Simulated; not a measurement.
# C₂H₇AlF₃N: single points with varied inputs

Aim: run C₂H₇AlF₃N under a spread of inputs, and see what each costs and gives.

Method: the settings change from run to run; program: unnamed code, Gaussian basis.

### 1 The relaxed structure

The structure was relaxed beforehand with PBE0-D4 in a triple-zeta def2 set.

SMILES `C[NH+](C)[Al-]([F])([F])[F]`, 14 atoms, charge 0, spin multiplicity 1.

Atoms are counted from 1 here; the program's logs count them from 0.

Bond lengths: C1–N2 1.473 Å, C1–H8 1.093 Å, C1–H9 1.089 Å, C1–H10 1.090 Å, N2–C3 1.473 Å, N2–Al4 1.982 Å, N2–H11 1.017 Å, C3–H12 1.093 Å, C3–H13 1.089 Å, C3–H14 1.090 Å, Al4–F5 1.659 Å, Al4–F6 1.659 Å, Al4–F7 1.660 Å. Angles: N2–C1–H8 111.0°, N2–C1–H9 109.2°, N2–C1–H10 108.5°, H8–C1–H9 110.0°, H8–C1–H10 109.3°, H9–C1–H10 108.7°, C1–N2–C3 112.2°, C1–N2–Al4 110.9°, C1–N2–H11 108.2°, C3–N2–Al4 110.9°, C3–N2–H11 108.2°, Al4–N2–H11 106.2°, N2–C3–H12 111.0°, N2–C3–H13 109.2°, N2–C3–H14 108.5°, H12–C3–H13 110.0°, H12–C3–H14 109.3°, H13–C3–H14 108.7° and more.

As a file:

```
C    -0.2227    0.1267    1.4595
N    -0.1734   -0.4065    0.0871
C     1.1823   -0.8408   -0.2922
Al   -0.8812    0.9141   -1.2099
F    -0.7841    0.0620   -2.6299
F    -2.4062    1.1747   -0.6111
F     0.2069    2.1530   -1.0184
H     0.1509   -0.6068    2.1784
H    -1.2499    0.3961    1.7021
H     0.3949    1.0237    1.5051
H    -0.7914   -1.2129    0.0368
H     1.5674   -1.5827    0.4120
H     1.1557   -1.2601   -1.2973
H     1.8376    0.0301   -0.2932
```

### 2 r2SCAN50/6-31++G**

Set apart from the defaults: D4 dispersion.

File in.yaml:

```yaml
crystal:
  periodic: [false, false, false]
  atoms:
    - {symbol: C, position_ang: [-0.222681, 0.126718, 1.459480]}
    - {symbol: N, position_ang: [-0.173387, -0.406540, 0.087067]}
    - {symbol: C, position_ang: [1.182272, -0.840844, -0.292214]}
    - {symbol: Al, position_ang: [-0.881210, 0.914121, -1.209859]}
    - {symbol: F, position_ang: [-0.784101, 0.062038, -2.629881]}
    - {symbol: F, position_ang: [-2.406173, 1.174739, -0.611099]}
    - {symbol: F, position_ang: [0.206938, 2.152998, -1.018441]}
    - {symbol: H, position_ang: [0.150909, -0.606775, 2.178448]}
    - {symbol: H, position_ang: [-1.249903, 0.396139, 1.702057]}
    - {symbol: H, position_ang: [0.394855, 1.023704, 1.505092]}
    - {symbol: H, position_ang: [-0.791378, -1.212870, 0.036802]}
    - {symbol: H, position_ang: [1.567377, -1.582658, 0.411989]}
    - {symbol: H, position_ang: [1.155670, -1.260078, -1.297271]}
    - {symbol: H, position_ang: [1.837610, 0.030106, -0.293169]}
basis:
  gaussian: {orbitals: "6-31++G**"}
hamiltonian: {xc: {name: r2SCAN50}, dispersion: d4}
```

Launch:

```console
> dft run in.yaml --threads 4 --pin off --events-out ev --progress --plain --max-ram 11315MiB
```

What it wrote:

```text
Functional definition: r2SCAN50
  name "r2SCAN50"
  cite "Bursch, Neugebauer, Ehlert & Grimme, J. Chem. Phys. 156, 134105 (2022) doi:10.1063/5.0086040"
  cite "Furness, Kaplan, Ning, Perdew & Sun, J. Phys. Chem. Lett. 11, 8208 (2020) doi:10.1021/acs.jpclett.0c02405"
  cite "Furness, Kaplan, Ning, Perdew & Sun, J. Phys. Chem. Lett. 11, 9248 (2020) doi:10.1021/acs.jpclett.0c03077"
  parent r2scan
  parameter a = 0.5
  parameter k0 = 0.174
  parameter k1 = 0.065
  parameter a1 = 4.9479
  exchange = (1 - a)*r2scan_x(k0 = k0, k1 = k1, a1 = a1) + a*exact_x
  correlation = r2scan_c
1886 factors; their error is unknown
mean field evaluation 1: about -18416.5958 eV, gradient 6.7e1 eV
mean field evaluation 2: about -18417.9957 eV, gradient 6.5e1 eV
mean field evaluation 4: about -18424.5355 eV, gradient 1.6e0 eV
mean field evaluation 8: about -18424.5453 eV, gradient 8.6e-2 eV
mean field evaluation 16: about -18424.7147 eV, gradient 2.3e-5 eV
mean field -18424.71469121 eV, -677.0957761819 hartree, gradient 2.3e-5 eV, S^2 0.000000; 0 other end points of the search recorded, 0 dependent functions left out
reference -18424.71471673 eV, -677.0957771195 hartree; 33, 33 occupied and 146, 146 virtual orbitals, 1886 factors
Total energy: -18424.81267917 eV, -677.0993771729 hartree
```

It took 6 s on 4 threads of Arm Neoverse V2, shared host; peak memory 0.49 GiB.

### 3 BLYP/def2-TZVPP

Set apart from the defaults: high accuracy, the search for lower states set to full.

in.yaml: that of step 2 with these lines changed.

```diff
@@ -18,3 +18,5 @@
 basis:
-  gaussian: {orbitals: "6-31++G**"}
-hamiltonian: {xc: {name: r2SCAN50}, dispersion: d4}
+  gaussian: {orbitals: def2-TZVPP}
+hamiltonian: {xc: {name: BLYP}}
+accuracy: high
+scf: {lower_state_search: full}
```

Same command.

What it wrote:

```text
Functional definition: BLYP
  name "BLYP"
  cite "Becke, Phys. Rev. A 38, 3098 (1988) doi:10.1103/PhysRevA.38.3098"
  cite "Lee, Yang & Parr, Phys. Rev. B 37, 785 (1988) doi:10.1103/PhysRevB.37.785"
  parameter beta = 0.0042
  parameter a = 0.04918
  parameter b = 0.132
  parameter c = 0.2533
  parameter d = 0.349
  exchange = b88_x(beta = beta)
  correlation = lyp_c(a = a, b = b, c = c, d = d)
5806 factors; integrals over basis functions are off by at most 4.8e-8 eV
mean field evaluation 1: about -18418.2685 eV, gradient 1.0e2 eV
mean field evaluation 2: about -18418.2575 eV, gradient 1.0e2 eV
mean field evaluation 4: about -18435.7391 eV, gradient 2.2e1 eV
mean field evaluation 8: about -18436.5384 eV, gradient 1.1e0 eV
mean field evaluation 16: about -18436.5391 eV, gradient 1.4e-4 eV
mean field -18436.53912971 eV, -677.5303162818 hartree, gradient 6.2e-8 eV, S^2 0.000000; 0 other end points of the search recorded, 0 dependent functions left out
reference -18436.53919662 eV, -677.5303187408 hartree; 33, 33 occupied and 293, 293 virtual orbitals, 5806 factors
Total energy: -18436.53919662 eV, -677.5303187408 hartree
```

It took 33 s on 4 threads of Arm Neoverse V2, shared host; peak memory 3.2 GiB.

### 4 LC-wPBE/pcseg-2

Options: coordinates scaled by 1.05.

File in.yaml:

```yaml
crystal:
  periodic: [false, false, false]
  atoms:
    - {symbol: C, position_ang: [-0.233815, 0.133054, 1.532454]}
    - {symbol: N, position_ang: [-0.182057, -0.426867, 0.091420]}
    - {symbol: C, position_ang: [1.241386, -0.882886, -0.306825]}
    - {symbol: Al, position_ang: [-0.925271, 0.959827, -1.270352]}
    - {symbol: F, position_ang: [-0.823306, 0.065140, -2.761376]}
    - {symbol: F, position_ang: [-2.526481, 1.233476, -0.641654]}
    - {symbol: F, position_ang: [0.217285, 2.260648, -1.069363]}
    - {symbol: H, position_ang: [0.158454, -0.637113, 2.287371]}
    - {symbol: H, position_ang: [-1.312398, 0.415946, 1.787160]}
    - {symbol: H, position_ang: [0.414598, 1.074889, 1.580347]}
    - {symbol: H, position_ang: [-0.830947, -1.273514, 0.038642]}
    - {symbol: H, position_ang: [1.645746, -1.661791, 0.432588]}
    - {symbol: H, position_ang: [1.213454, -1.323082, -1.362135]}
    - {symbol: H, position_ang: [1.929491, 0.031611, -0.307827]}
basis:
  gaussian: {orbitals: pcseg-2}
hamiltonian: {xc: {name: LC-wPBE}}
output: {forces: true}
```

Launched as before.

What it wrote, cut to the lines that bear on the results:

```text
Functional definition: LC-wPBE
  name "LC-wPBE"
  cite "Vydrov & Scuseria, J. Chem. Phys. 125, 234109 (2006) doi:10.1063/1.2409292"
  cite "Heyd & Scuseria, J. Chem. Phys. 120, 7274 (2004) doi:10.1063/1.1668634"
  cite "Ernzerhof & Perdew, J. Chem. Phys. 109, 3313 (1998) doi:10.1063/1.476928"
  cite "Perdew, Burke & Ernzerhof, Phys. Rev. Lett. 77, 3865 (1996) doi:10.1103/PhysRevLett.77.3865"
  parent pbe
[...]
1561 factors; their error is unknown
507 factors; integrals over basis functions are off by at most 2.0e-5 eV
[...]
mean field -18429.61035022 eV, -677.2756883320 hartree, gradient 2.1e-5 eV, S^2 0.000000; 0 other end points of the search recorded, 0 dependent functions left out
[...]
reference -18429.61035023 eV, -677.2756883324 hartree; 33, 33 occupied and 279, 279 virtual orbitals, 1561 factors
Total energy: -18429.61035023 eV, -677.2756883324 hartree
[...]
Atom 4 at    -0.823306     0.065140    -2.761376 Å, force    -0.106439     1.008386     1.726385 eV/Å
Atom 5 at    -2.526481     1.233476    -0.641654 Å, force     1.845376    -0.330387    -0.702729 eV/Å
Atom 6 at     0.217285     2.260648    -1.069363 Å, force    -1.298011    -1.496739    -0.217962 eV/Å
Atom 7 at     0.158454    -0.637113     2.287371 Å, force    -0.583424     1.100931    -1.212646 eV/Å
Atom 8 at    -1.312398     0.415946     1.787160 Å, force     1.588574    -0.465034    -0.484061 eV/Å
Atom 9 at     0.414598     1.074889     1.580347 Å, force    -0.952922    -1.429566    -0.173259 eV/Å
Atom 10 at    -0.830947    -1.273514     0.038642 Å, force     1.279794     1.554347     0.167883 eV/Å
Atom 11 at     1.645746    -1.661791     0.432588 Å, force    -0.695581     1.178865    -1.072081 eV/Å
Atom 12 at     1.213454    -1.323082    -1.362135 Å, force    -0.070471     0.676840     1.584618 eV/Å
Atom 13 at     1.929491     0.031611    -0.307827 Å, force    -1.116654    -1.316743     0.029964 eV/Å
Dipole moment:     0.572570    -0.915706     0.964815 e Å
```

It took 6 s on 4 threads of Arm Neoverse V2, shared host; peak memory 0.72 GiB.

Largest force 2.020 eV/Å, dipole 6.96 D.

### 5 BCCD(T)/6-31G

This run has high accuracy.

File in.yaml:

```yaml
crystal:
  periodic: [false, false, false]
  atoms:
    - {symbol: C, position_ang: [-0.222681, 0.126718, 1.459480]}
    - {symbol: N, position_ang: [-0.173387, -0.406540, 0.087067]}
    - {symbol: C, position_ang: [1.182272, -0.840844, -0.292214]}
    - {symbol: Al, position_ang: [-0.881210, 0.914121, -1.209859]}
    - {symbol: F, position_ang: [-0.784101, 0.062038, -2.629881]}
    - {symbol: F, position_ang: [-2.406173, 1.174739, -0.611099]}
    - {symbol: F, position_ang: [0.206938, 2.152998, -1.018441]}
    - {symbol: H, position_ang: [0.150909, -0.606775, 2.178448]}
    - {symbol: H, position_ang: [-1.249903, 0.396139, 1.702057]}
    - {symbol: H, position_ang: [0.394855, 1.023704, 1.505092]}
    - {symbol: H, position_ang: [-0.791378, -1.212870, 0.036802]}
    - {symbol: H, position_ang: [1.567377, -1.582658, 0.411989]}
    - {symbol: H, position_ang: [1.155670, -1.260078, -1.297271]}
    - {symbol: H, position_ang: [1.837610, 0.030106, -0.293169]}
basis:
  gaussian: {orbitals: 6-31G}
hamiltonian: {xc: {name: HF}}
correlation: {method: bccd_t}
accuracy: high
```

The command is unchanged.

What it wrote, cut to the lines that bear on the results:

```text
Functional definition: HF
  name "HF"
  cite "Fock, Z. Phys. 61, 126 (1930) doi:10.1007/BF01340294"
  parent pbe
[...]
2109 factors; integrals over basis functions are off by at most 5.0e-9 eV
[...]
mean field -18357.25890307 eV, -674.6168216907 hartree, gradient 1.8e-8 eV, S^2 0.000000; 0 other end points of the search recorded, 0 dependent functions left out
11 core orbitals not correlated: weight in the atoms' cores, before any rotation towards them, 1.000 or more for the frozen orbitals, at most 0.000 for the correlated occupied ones
reference -18357.25890307 eV, -674.6168216907 hartree; 22, 22 occupied and 48, 48 virtual orbitals, 2109 factors
second order -18.98595391 eV of doubles, -0.00000000 eV of singles
cycle   1  -19.19992489 eV  change   -2.1e-1 eV  update   1.1e-1
[...]
cycle  20  -19.88707819 eV  change    1.3e-9 eV  update  8.3e-10
perturbative correction -0.36356808 eV, -0.0133608805 hartree
Total energy: -18377.50954933 eV, -675.3610192146 hartree
```

Run time: 13 s. Hardware: 4 threads of Arm Neoverse V2, shared host; peak memory 0.66 GiB.

(Continued in part 2 of 2.)
